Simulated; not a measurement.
# CrSiTe3 (R-3): magnetic orders compared

Aim: compare the state of CrSiTe3 (R-3) with parallel moments with one other state at the same geometry.

Method: DFT PBE+U (U_eff = 3.7 eV on Cr 3d), scalar-relativistic, plane waves, PAW.

The runs add the D3(BJ) dispersion term to the functional named.

**1. The system as given**

It takes space group R-3 (No. 148, trigonal). The conventional cell has a = 6.824 Å, b = 6.824 Å, c = 20.141 Å, α = 90.00°, β = 90.00°, γ = 120.00°. Around Cr (site symmetry 3) lie 6 Te at 2.82 Å. Si (site symmetry 3) is surrounded by 1 Si at 2.28 Å and 3 Te at 2.52 Å. Around Te (site symmetry 1) lie 1 Si at 2.52 Å and 2 Cr at 2.82 Å.

As a file:

```xyz
10
Lattice="3.4121 1.9700 6.7136 -3.4121 1.9700 6.7136 0.0000 -3.9400 6.7136" Properties=species:S:1:pos:R:3 pbc="T T T"
Cr    0.0000    0.0000   13.3971
Cr    0.0000    0.0000    6.7437
Si    0.0000    0.0000    1.1406
Si    0.0000    0.0000   19.0002
Te    2.2120   -0.1615    8.4780
Te   -0.9661    1.9963    8.4780
Te   -1.2458   -1.8349    8.4780
Te    1.2458    1.8349   11.6628
Te    0.9661   -1.9963   11.6628
Te   -2.2120    0.1615   11.6628
```

This cell comes from an earlier session at PBE+U (U_eff = 3.7 eV on Cr 3d): 27.077 Å³/atom at 0.02 GPa, on a 4×4×4 mesh.

**2. Coarse mesh, to find the state of the open shells**

input.yaml

```yaml
crystal:
  lattice:
    - [3.4121440361, 1.9700022778, 6.7135969725]
    - [-3.4121440361, 1.9700022778, 6.7135969725]
    - [0.0, -3.9400045555, 6.7135969725]
  atoms:
    - { symbol: Cr, position: [0.665171268, 0.665171268, 0.665171268], spin: 4.0 }
    - { symbol: Cr, position: [0.334828732, 0.334828732, 0.334828732], spin: -4.0 }
    - { symbol: Si, position: [0.0566318253, 0.0566318253, 0.0566318253] }
    - { symbol: Si, position: [0.9433681747, 0.9433681747, 0.9433681747] }
    - { symbol: Te, position: [0.7314065258, 0.0831470473, 0.4482598387] }
    - { symbol: Te, position: [0.4482598387, 0.7314065258, 0.0831470473] }
    - { symbol: Te, position: [0.0831470473, 0.4482598387, 0.7314065258] }
    - { symbol: Te, position: [0.9168529527, 0.5517401613, 0.2685934742] }
    - { symbol: Te, position: [0.5517401613, 0.2685934742, 0.9168529527] }
    - { symbol: Te, position: [0.2685934742, 0.9168529527, 0.5517401613] }
basis:
  ecutwfc: 420
  ecutrho_ratio: 4
kpoints:
  mp_grid: { grid: [3, 3, 3] }
hamiltonian:
  xc: pbe
  hubbard: { sites: [{ species: Cr, l: d, u_eff: 3.7 }] }
  dispersion: d3bj
scf:
  occupations: { method: gaussian, width: 0.05 }
output:
  forces: true
  stress: true
  eigenvalues: true
  populations: true
  hubbard: { sites: [{ species: Cr, l: d }] }
magnetization:
  spin_polarized: true
```

Started as:

```sh
> dft run input.yaml --threads 8 --pin off --max-ram 22528MiB --backend cpu --events-out ev --progress --plain --runs-dir out
```

Log:

```text
Warning: RAYON_NUM_THREADS=8 ignored (pool sized by the plan → 8); use --threads N
Cr: projections on atomic orbitals take those of the free atom [Ne] 3s2 3p6 3d5 4s1, of charge +0.00 (hamiltonian.pseudopotentials.projection_atoms); the dataset's partial waves leave at most 7.0e-7 of an orbital's norm unspanned inside its sphere
Si: projections on atomic orbitals take those of the free atom [Ne] 3s2 3p2, of charge +0.00 (hamiltonian.pseudopotentials.projection_atoms); the dataset's partial waves leave at most 6.1e-8 of an orbital's norm unspanned inside its sphere
Te: projections on atomic orbitals take those of the free atom [Kr] 4d10 5s2 5p4, of charge +0.00 (hamiltonian.pseudopotentials.projection_atoms); the dataset's partial waves leave at most 7.8e-6 of an orbital's norm unspanned inside its sphere
Engine: dft, aarch64-unknown-linux-gnu
Pseudopotentials: kind: paw
Pseudopotential: Cr, paw, valence charge 14, recommended cutoff 420 eV (normal), Cr.paw
Pseudopotential: Si, paw, valence charge 4, recommended cutoff 420 eV (normal), Si.paw
Pseudopotential: Te, paw, valence charge 16, recommended cutoff 420 eV (normal), Te.paw
Functional definition: PBE
  parameter kappa = 0.804
  parameter beta = 0.06672455060314922
  exchange = pbe_x(kappa = kappa, mu = beta*pi^2/3)
  correlation = pbe_c(beta = beta)
Crystal: 10 atoms, lattice volume = 270.770 Å³
Basis set: ecut = 420 eV, 5297 PW (Γ), exchange–correlation on 108×108×108 points (8 copies of the dense FFT grid, shifted against one another)
Bands: 84, of which v1, the nominal top of the filled ones, is band 66 counted from 1 (65 counted from 0)
Symmetry: 3 space group operations
Space group: R3 (ITA 146), of the structure as read, at distance tolerance 6.5e-5 Å
Magnetic group: BNS 148.19 (UNI 1249), of the structure as read, at distance tolerance 6.5e-5 Å
k-points: 6 of 27 (time reversal used)
Non-local potential: Cr, projectors of the file, l = 0: 3, l = 1: 2, l = 2: 3, l = 3: 1
Non-local potential: Si, projectors of the file, l = 0: 2, l = 1: 2, l = 2: 2
Non-local potential: Te, projectors of the file, l = 0: 2, l = 1: 2, l = 2: 2, l = 3: 2
PAW form: soft (Blöchl's): semilocal exchange-correlation on the pseudo side does not see the compensation charge
PAW one-centre angular grid: Cr, 590 points (default); XC on 64 Gauss nodes
PAW one-centre angular grid: Si, 110 points (default); XC on 64 Gauss nodes
PAW one-centre angular grid: Te, 590 points (default); XC on 64 Gauss nodes
Initial density: superposition of atomic densities (chi_scale 0.1, normalization cell)
Starting moments: Σ|m| = 8 μB on 2 of 10 sites
Starting magnetic order: antiferromagnet; an inversion exchanges its spin sublattices: spin-degenerate at every k-point
Initial wavefunctions: pseudopotential atomic-orbital guess
Functional: x = pbe(κ = 0.804, μ = 0.2195149727645171), c = pbe(β = 0.06672455060314922)
SCF iter   1: F=—  HF=-49909.251075 eV  |F-HF|=—  |Δ(HF+E_count)|=         —  Δρ=4.11e-2 (↑4.11e-2 ↓4.11e-2)  dr2=1.03e1  dr2_m=2.34e0  M=0.000 μB ∫|m|=8.186 μB  β_m=0.30  ethr=3.10e-3  ⟨swp⟩=6.2  Hψ=3914  notcnv=0  defer=39
preconditioner: auto → Resta (q_TF=auto, 2.420 Å⁻¹)  ε∞=4.9  [insulator: Δε(μ)=0.843 eV  Ē_g=8.566 eV  σ=0.050 eV  W_gap=1.00  n_scr=58 (ndim 8)  ℏωp=16.9 eV  f_vac=0.002  D(μ)=0.00/eV (n_scr^D=0)  ε∞_Penn≈4.9]
spin=Collinear: Resta preconditioning applied to the charge; magnetization (m = ρ↑ − ρ↓) channel mixes plain (no charge-response kernel on spin).
SCF iter   2: F=—  HF=-49908.674057 eV  |F-HF|=—  |Δ(HF+E_count)|=   5.77e-1  Δρ=1.42e-2 (↑1.42e-2 ↓1.42e-2)  dr2=1.11e0  dr2_m=2.54e-1  M=-0.000 μB ∫|m|=9.051 μB  β_m=1.00  ethr=3.10e-3  ⟨swp⟩=3.1  Hψ=2132  notcnv=0  defer=140
SCF iter   3: F=—  HF=-49909.137523 eV  |F-HF|=—  |Δ(HF+E_count)|=   4.63e-1  Δρ=7.64e-3 (↑7.64e-3 ↓7.64e-3)  dr2=5.90e-1  dr2_m=8.58e-3  M=0.000 μB ∫|m|=9.269 μB  β_m=1.00  ethr=8.41e-4  ⟨swp⟩=3.2  Hψ=1272  notcnv=0  defer=140
SCF iter   4: F=—  HF=-49909.089952 eV  |F-HF|=—  |Δ(HF+E_count)|=   4.76e-2  Δρ=2.41e-3 (↑2.40e-3 ↓2.41e-3)  dr2=7.00e-2  dr2_m=4.97e-3  M=-0.000 μB ∫|m|=9.415 μB  β_m=1.00  ethr=4.47e-4  ⟨swp⟩=3.3  Hψ=1279  notcnv=0  defer=140
SCF iter   5: F=—  HF=-49909.086673 eV  |F-HF|=—  |Δ(HF+E_count)|=   3.28e-3  Δρ=2.00e-3 (↑1.99e-3 ↓2.00e-3)  dr2=2.40e-2  dr2_m=5.19e-3  M=0.000 μB ∫|m|=9.333 μB  β_m=0.30  ethr=5.30e-5  ⟨swp⟩=2.5  Hψ=1424  notcnv=0  defer=150
SCF iter   6: F=—  HF=-49909.095483 eV  |F-HF|=—  |Δ(HF+E_count)|=   8.81e-3  Δρ=6.57e-4 (↑6.57e-4 ↓6.56e-4)  dr2=1.28e-3  dr2_m=8.09e-4  M=-0.000 μB ∫|m|=9.341 μB  β_m=1.00  ethr=1.82e-5  ⟨swp⟩=2.3  Hψ=1692  notcnv=0  defer=150
SCF iter   7: F=—  HF=-49909.104319 eV  |F-HF|=—  |Δ(HF+E_count)|=   8.84e-3  Δρ=2.91e-4 (↑2.88e-4 ↓2.91e-4)  dr2=1.68e-4  dr2_m=1.77e-4  M=0.000 μB ∫|m|=9.314 μB  β_m=0.30  ethr=9.73e-7  ⟨swp⟩=2.0  Hψ=1646  notcnv=0  defer=150
SCF iter   8: F=—  HF=-49909.107601 eV  |F-HF|=—  |Δ(HF+E_count)|=   3.28e-3  Δρ=4.78e-4 (↑4.78e-4 ↓4.78e-4)  dr2=5.03e-4  dr2_m=4.80e-4  M=-0.000 μB ∫|m|=9.291 μB  β_m=0.30  ethr=1.27e-7  ⟨swp⟩=2.7  Hψ=1662  notcnv=0  defer=150
Mixer restart at iter 8: flushing history
spin-set hold released at iteration 8 (site moments contracting): the magnetisation degrees of freedom join the quasi-Newton model from the next iteration; the mixer history was flushed
SCF iter   9: F=—  HF=-49909.109867 eV  |F-HF|=—  |Δ(HF+E_count)|=   2.27e-3  Δρ=4.95e-4 (↑4.94e-4 ↓4.95e-4)  dr2=4.44e-4  dr2_m=5.33e-4  M=0.000 μB ∫|m|=9.274 μB  β_m=0.65  ethr=1.27e-7  ⟨swp⟩=2.7  Hψ=1670  notcnv=0  defer=150
SCF iter  10: F=—  HF=-49909.114496 eV  |F-HF|=—  |Δ(HF+E_count)|=   4.63e-3  Δρ=2.33e-4 (↑2.33e-4 ↓2.32e-4)  dr2=1.38e-4  dr2_m=1.01e-4  M=-0.000 μB ∫|m|=9.210 μB  β_m=0.78  ethr=1.27e-7  ⟨swp⟩=3.0  Hψ=1946  notcnv=0  defer=150
SCF iter  11: F=—  HF=-49909.114757 eV  |F-HF|=—  |Δ(HF+E_count)|=   2.61e-4  Δρ=3.95e-4 (↑3.87e-4 ↓3.95e-4)  dr2=8.46e-4  dr2_m=2.23e-4  M=0.000 μB ∫|m|=9.189 μB  β_m=0.76  ethr=1.04e-7  ⟨swp⟩=2.0  Hψ=1650  notcnv=0  defer=150  recentre
SCF iter  12: F=—  HF=-49909.114754 eV  |F-HF|=—  |Δ(HF+E_count)|=   3.49e-6  Δρ=4.37e-5 (↑4.25e-5 ↓4.37e-5)  dr2=2.11e-5  dr2_m=1.20e-6  M=-0.000 μB ∫|m|=9.182 μB  β_m=0.73  ethr=1.04e-7  ⟨swp⟩=2.8  Hψ=1682  notcnv=0  defer=150
SCF iter  13: F=—  HF=-49909.114752 eV  |F-HF|=—  |Δ(HF+E_count)|=   1.47e-6  Δρ=6.35e-6 (↑6.35e-6 ↓6.13e-6)  dr2=3.28e-7  dr2_m=5.00e-8  M=0.000 μB ∫|m|=9.179 μB  β_m=0.83  ethr=1.60e-8  ⟨swp⟩=1.8  Hψ=1054  notcnv=0  defer=150
iter 14 met the thresholds in force, and the SCF goes on: an eigenvalue changes by 1.08 meV, over its tolerance of 0.50 meV (output.eigenvalues, Limitations)
SCF iter  14: F=-49909.114753 eV  HF=-49909.114753 eV  |F-HF|=2.25e-8  |Δ(HF+E_count)|=   1.55e-7  Δρ=2.72e-6 (↑2.72e-6 ↓1.60e-6)  dr2=4.99e-8  dr2_m=3.66e-9  M=-0.000 μB ∫|m|=9.179 μB  β_m=0.92  ethr=7.58e-11  ⟨swp⟩=13.7  Hψ=5530  notcnv=0
iter 15 met the thresholds in force, and the SCF goes on: an eigenvalue changes by 1.30 meV, over its tolerance of 0.50 meV (output.eigenvalues, Limitations)
SCF iter  15: F=-49909.114753 eV  HF=-49909.114753 eV  |F-HF|=4.64e-8  |Δ(HF+E_count)|=   1.36e-8  Δρ=2.89e-6 (↑1.63e-6 ↓2.89e-6)  dr2=5.10e-8  dr2_m=4.23e-9  M=0.000 μB ∫|m|=9.179 μB  β_m=1.00  ethr=3.78e-11  ⟨swp⟩=2.0  Hψ=3339  notcnv=0
Mixer restart at iter 15: flushing history
SCF iter  16: F=-49909.114751 eV  HF=-49909.114753 eV  |F-HF|=1.94e-6  |Δ(HF+E_count)|=   2.55e-7  Δρ=1.62e-5 (↑9.05e-6 ↓1.62e-5)  dr2=2.05e-6  dr2_m=1.23e-7  M=-0.000 μB ∫|m|=9.179 μB  β_m=1.00  ethr=3.78e-11  ⟨swp⟩=2.6  Hψ=1678  notcnv=0  κ⁻¹=1.0e0(r=1)
SCF iter  17: F=-49909.114753 eV  HF=-49909.114753 eV  |F-HF|=2.69e-9  |Δ(HF+E_count)|=   2.59e-7  Δρ=3.02e-7 (↑3.02e-7 ↓2.93e-7)  dr2=3.20e-9  dr2_m=2.64e-11  M=0.000 μB ∫|m|=9.179 μB  ethr=3.78e-11  ⟨swp⟩=2.8  Hψ=3014  notcnv=0
SCF 1 converged in 17 iterations: F = -49909.114753 eV  dr2 = 3.20e-9
SCF converged after 17 iterations
an eigenvalue changed by more than its tolerance at an iteration that met the thresholds in force, so the SCF went on 2 times, its first undamped step at iteration 15: the last check found none over its tolerance
Magnetization: 0.0000 μB (66.0000 up, 66.0000 down)
Absolute magnetization: 9.2068 μB (∫|ρ↑−ρ↓|, with the PAW one-centre terms)
Spin contamination: 4.2583 ħ² per cell (⟨S²⟩ above its minimum at these occupations)
Per-site moments (μB) at R_I (Å): [(3.6249920233421284, 1.1613637336320908), (-3.6249893586692408, 1.1613637336320908), (0.0004847227828860215, 0.941003045931042), (-0.00048478089242367216, 0.941003045931042), (-0.0025662314920115864, 1.0413306084362428), (-0.002566231492011913, 1.0413306084362428), (-0.00256623149201202, 1.0413306084362433), (0.0025660210679022575, 1.0413306084362428), (0.002566021067902258, 1.0413306084362426), (0.0025660210679023165, 1.0413306084362426)]
Free energy (F): -49909.114753 eV
Harris-Foulkes:  -49909.114753 eV  (|F-HF|=2.69e-9)
Internal energy: -49909.114753 eV  (E = F + TS)
E sigma→0 (E₀):  -49909.114753 eV
Fermi energy:    9.145290 eV
--- Per-component energies (eV) ---
  E_band       = -2076.860986
  E_kinetic    = 1848.104796
  E_local      = -12131.795876  (includes V_loc(G=0)·N_el)
  E_nonlocal   = -1639.785378
  E_hartree    = 6853.128479
  E_xc         = -1132.537732
  E_vxc        = -1070.504694  (∫ρ·V_xc dr)
  E_hubbard    = 3.015747  (on-site DFT+U / exact-exchange correction)
  E_vhub       = -11.829072  (the Hubbard potential's part of the band-sum identity)
  E_paw        = -31399.340462  (= ΣΔE_a)
  E_vpaw       = -2777.308822  (= ΣTr[D̂ρ^β])
  E_aug_tail   = -0.000303  (compensation charges beyond the density's cutoff)
  E_ewald      = -12305.510838
  E_disp       = -4.393185  (pairwise vdW)
  E_smearing   = -0.000000  (= −TS)
  E_closure    = 0.000000  (closes the sum)
  Σ components = -49909.114753   (vs F -49909.114753, Δ=0.00e0)
--- Forces (eV/Å), atoms counted from 1 ---
  atom   1  Cr     0.00000000     0.00000000     0.02039017
  atom   2  Cr     0.00000000    -0.00000000    -0.02038918
  atom   3  Si     0.00000000    -0.00000000    -0.00814159
  atom   4  Si     0.00000000     0.00000000     0.00814051
  atom   5  Te     0.02348384     0.01938402     0.12384328
  atom   6  Te    -0.02852897     0.01064560     0.12384328
  atom   7  Te     0.00504513    -0.03002961     0.12384328
  atom   8  Te    -0.00505396     0.03002566    -0.12384356
  atom   9  Te     0.02852996    -0.01063597    -0.12384356
  atom  10  Te    -0.02347600    -0.01938969    -0.12384356
  max |Σ_I F_I| component: 9.11e-7 eV/Å
--- Stress (GPa, compression-positive) ---
       -0.390399       0.000000       0.000000
       -0.000000      -0.390399       0.000000
        0.000000       0.000000       0.764009
  P = ⅓ Tr σ = -0.0056 GPa (-0.056 kbar)
--- Band table (eV; the first three rows and the last of 12) ---
  k-point 0 ↑: bands = ["-63.8352", "-60.1543", "-35.2096", "-35.2096", "-35.2026", "-31.5986", "-31.5615", "-31.5615", "-27.6961", "-27.6961", "-27.6949", "-27.6949", "-27.6946", "-27.6935", "-27.6675", "-27.6675", "-27.6667", "-27.6645", "-27.6645", "-27.6636", "-27.6390", "-27.6390", "-27.6386", "-27.6371", "-27.6371", "-27.6369", "-27.5575", "-27.5564", "-27.5563", "-27.5563", "-27.5553", "-27.5550", "-27.5550", "-27.5534", "-27.5514", "-27.5514", "-27.5505", "-27.5505", "-3.8581", "-2.5859", "-1.7548", "-1.7548", "-1.6838", "-1.6838", "0.5120", "2.6013", "3.7800", "4.0287", "4.0287", "4.6121", "4.6364", "4.6364", "5.5496", "5.9400", "5.9400", "5.9600", "6.3680", "6.3680", "7.3150", "7.4509", "7.4509", "7.7848", "7.7848", "8.7836", "8.7836", "8.9230", "9.8391", "9.8391", "11.0866", "11.2526", "11.8237", "11.8237", "12.2549", "12.4240", "12.4240", "12.6197", "12.8509", "12.8509", "13.3176", "13.3176", "14.0884", "14.3580", "14.3580", "14.7367"]
  k-point 1 ↑: bands = ["-63.8352", "-60.1544", "-35.2096", "-35.2096", "-35.2026", "-31.5986", "-31.5615", "-31.5615", "-27.6970", "-27.6959", "-27.6956", "-27.6945", "-27.6942", "-27.6931", "-27.6675", "-27.6674", "-27.6668", "-27.6646", "-27.6644", "-27.6636", "-27.6392", "-27.6391", "-27.6386", "-27.6373", "-27.6371", "-27.6365", "-27.5574", "-27.5564", "-27.5562", "-27.5559", "-27.5556", "-27.5550", "-27.5544", "-27.5529", "-27.5521", "-27.5515", "-27.5510", "-27.5507", "-3.5031", "-2.4597", "-2.3425", "-1.9282", "-1.8554", "-1.8023", "0.8486", "2.5547", "3.9748", "4.1390", "4.3896", "5.0729", "5.1747", "5.2706", "5.6777", "5.9014", "6.0203", "6.1844", "6.3559", "6.5532", "6.7371", "7.0384", "7.0956", "7.4092", "7.6090", "7.8561", "8.1090", "8.6508", "9.5631", "9.7684", "11.1500", "11.4250", "11.5911", "12.0082", "12.2570", "12.3658", "12.5276", "12.6765", "12.7770", "13.0777", "13.2055", "13.4631", "13.6659", "14.1241", "14.4898", "14.8112"]
  k-point 2 ↑: bands = ["-63.8352", "-60.1544", "-35.2096", "-35.2096", "-35.2026", "-31.5986", "-31.5615", "-31.5615", "-27.6970", "-27.6960", "-27.6955", "-27.6946", "-27.6942", "-27.6931", "-27.6675", "-27.6675", "-27.6668", "-27.6646", "-27.6643", "-27.6636", "-27.6393", "-27.6391", "-27.6387", "-27.6372", "-27.6371", "-27.6363", "-27.5577", "-27.5564", "-27.5562", "-27.5558", "-27.5555", "-27.5550", "-27.5543", "-27.5529", "-27.5521", "-27.5516", "-27.5512", "-27.5505", "-3.4348", "-2.5542", "-2.2087", "-2.0402", "-1.9753", "-1.7737", "0.9275", "2.6642", "4.0253", "4.2758", "4.4586", "5.0285", "5.1785", "5.3378", "5.7876", "5.8429", "6.0356", "6.1536", "6.3264", "6.5005", "6.7184", "6.8094", "6.9618", "7.1864", "7.6223", "7.9140", "8.0656", "8.4160", "9.3772", "9.8259", "11.0287", "11.3916", "11.8572", "12.0941", "12.2256", "12.3916", "12.5763", "12.6101", "13.0695", "13.2624", "13.4289", "13.6219", "13.7746", "14.4099", "14.5106", "14.7901"]
  k-point 5 ↓: bands = ["-63.8351", "-60.1544", "-35.2096", "-35.2096", "-35.2026", "-31.5986", "-31.5615", "-31.5615", "-27.6970", "-27.6959", "-27.6956", "-27.6947", "-27.6942", "-27.6930", "-27.6675", "-27.6674", "-27.6668", "-27.6646", "-27.6643", "-27.6636", "-27.6393", "-27.6391", "-27.6388", "-27.6372", "-27.6371", "-27.6362", "-27.5580", "-27.5564", "-27.5562", "-27.5555", "-27.5554", "-27.5550", "-27.5541", "-27.5530", "-27.5523", "-27.5517", "-27.5510", "-27.5505", "-3.2617", "-2.7949", "-2.4063", "-1.9784", "-1.8055", "-1.7759", "0.9617", "2.6474", "4.0996", "4.3086", "4.8211", "5.1042", "5.1728", "5.3338", "5.5729", "5.7180", "6.0786", "6.1676", "6.2965", "6.5346", "6.6451", "6.7044", "6.9709", "7.3841", "7.4785", "7.6385", "8.1418", "8.1834", "9.4109", "9.5799", "11.0468", "11.4474", "11.7658", "12.0535", "12.3800", "12.4918", "12.5874", "12.7989", "12.9616", "13.0820", "13.3392", "13.5424", "13.8890", "14.2973", "14.5312", "14.9653"]
Occupation matrices written to <dir>
--- Löwdin populations: 10 sites ---
  site symbol       q [e]    m [muB]
     0     Cr     13.4319     4.0116
     1     Cr     13.4319    -4.0116
     2     Si      3.9299     0.0036
     3     Si      3.9299    -0.0036
     4     Te     16.1077    -0.0077
     5     Te     16.1077    -0.0077
     6     Te     16.1077    -0.0077
     7     Te     16.1077     0.0077
     8     Te     16.1077     0.0077
     9     Te     16.1077     0.0077
  spilling = 0.004773 (of n_electrons = 132.000000)
--- Occupation matrices: 2 shells (run DFT+U table (all-electron-ortho-atomic); ε = 9.00e-4) ---
  Cr0 d_3D: site group C3 (3)
  Cr0 d_3D up     Tr n = 4.3906  λ = 0.711 0.711 0.989 0.989 0.992  [2× xz 0.35 E(1.00) | 2× x2-y2 0.35 E(1.00) | z2 1.00 A(1.00)]
  Cr0 d_3D dn     Tr n = 0.4365  λ = 0.026 0.026 0.038 0.173 0.173  [2× x2-y2 0.37 E(1.00) | z2 1.00 A(1.00) | 2× xz 0.37 E(1.00)]
  Cr1 d_3D: site group C3 (3)
  Cr1 d_3D up     Tr n = 0.4365  λ = 0.026 0.026 0.038 0.173 0.173  [2× x2-y2 0.37 E(1.00) | z2 1.00 A(1.00) | 2× xz 0.37 E(1.00)]
  Cr1 d_3D dn     Tr n = 4.3906  λ = 0.711 0.711 0.989 0.989 0.992  [2× xz 0.35 E(1.00) | 2× x2-y2 0.35 E(1.00) | z2 1.00 A(1.00)]
  Tr n, λ and their labels are of the run-group-symmetrised matrices; stabiliser: 6 of 12 elements of G0×{1,Θ} (closed), max defect 3.9e-6 at τ = 1.9e-4
```

It took 8.8 s on 8 threads of Arm Neoverse V2, shared host; peak memory 1.3 GiB.

This gives: volume 27.077 Å³/atom, pressure -0.01 GPa, gap on the mesh 0.45 eV, moments in the atoms' spheres Cr 3.62, -3.62 μB.

(Continued in part 2 of 2.)
